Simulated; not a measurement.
# MoS2: symmetry broken, then relaxed, part 4 of 4

This session takes MoS2 and sets out to break the symmetry and see whether a relaxation comes back.

DFT PBE+D3(BJ), scalar-relativistic, plane waves, PAW. The steps go on from the part before.

## Step 11: Outcome

What follows sums up all 4 parts. Changes of volume or cell count from the first structure of part 1.

| quantity | value |
| --- | --- |
| cost of the disturbance (symmetry broken, then relaxed, step 3) | 514.8 meV/atom |
| end of the relaxation, from the reference (symmetry broken, then relaxed, step 3) | +0.0 meV/atom |
| final space group (symmetry broken, then relaxed, step 3) | P6_3/mmc (tolerance 0.05 Å; reference P6_3/mmc) |
| volume change (symmetry broken, then relaxed, step 3) | -0.02 % |
| cost of the disturbance (symmetry broken, then relaxed, step 7) | 191.8 meV/atom |
| end of the relaxation, from the reference (symmetry broken, then relaxed, step 7) | +0.0 meV/atom |
| final space group (symmetry broken, then relaxed, step 7) | P6_3/mmc (tolerance 0.05 Å; reference P6_3/mmc) |
| volume change (symmetry broken, then relaxed, step 7) | -0.01 % |
| step 5, run with occupations.method fermi_dirac, occupations.width 0.1 (against step 4) | +0.5 meV/atom; the largest force goes from 6.46 to 6.40 eV/Å |
| step 9, run with scf.algorithm density_mixing (against step 8) | 0.0 meV/atom |

**Reading.** Symmetry broken, then relaxed, step 3: the relaxation returns to the undisturbed structure, within 1.5 meV/atom: a sign of a true local minimum against this disturbance. Symmetry broken, then relaxed, step 7: the relaxation returns to the undisturbed structure, within 1.5 meV/atom: a sign of a true local minimum against this disturbance.

Run times: 8 of the runs behind this (inputs of 6 atoms) took 6 s to 5.1 min of wall time each (median 38 s), on one thread of Intel Xeon Platinum 8259CL (Skylake/Cascade Lake) or Intel Xeon Platinum 8488C (Sapphire Rapids). Of these: PBE+D3(BJ) single point (3 runs), 6 to 46 s each; PBE+D3(BJ) cell relaxation (3 runs), 29 s to 5.1 min each. Each time covers all that its run computed. The hosts were shared with other jobs. The program was a development build.
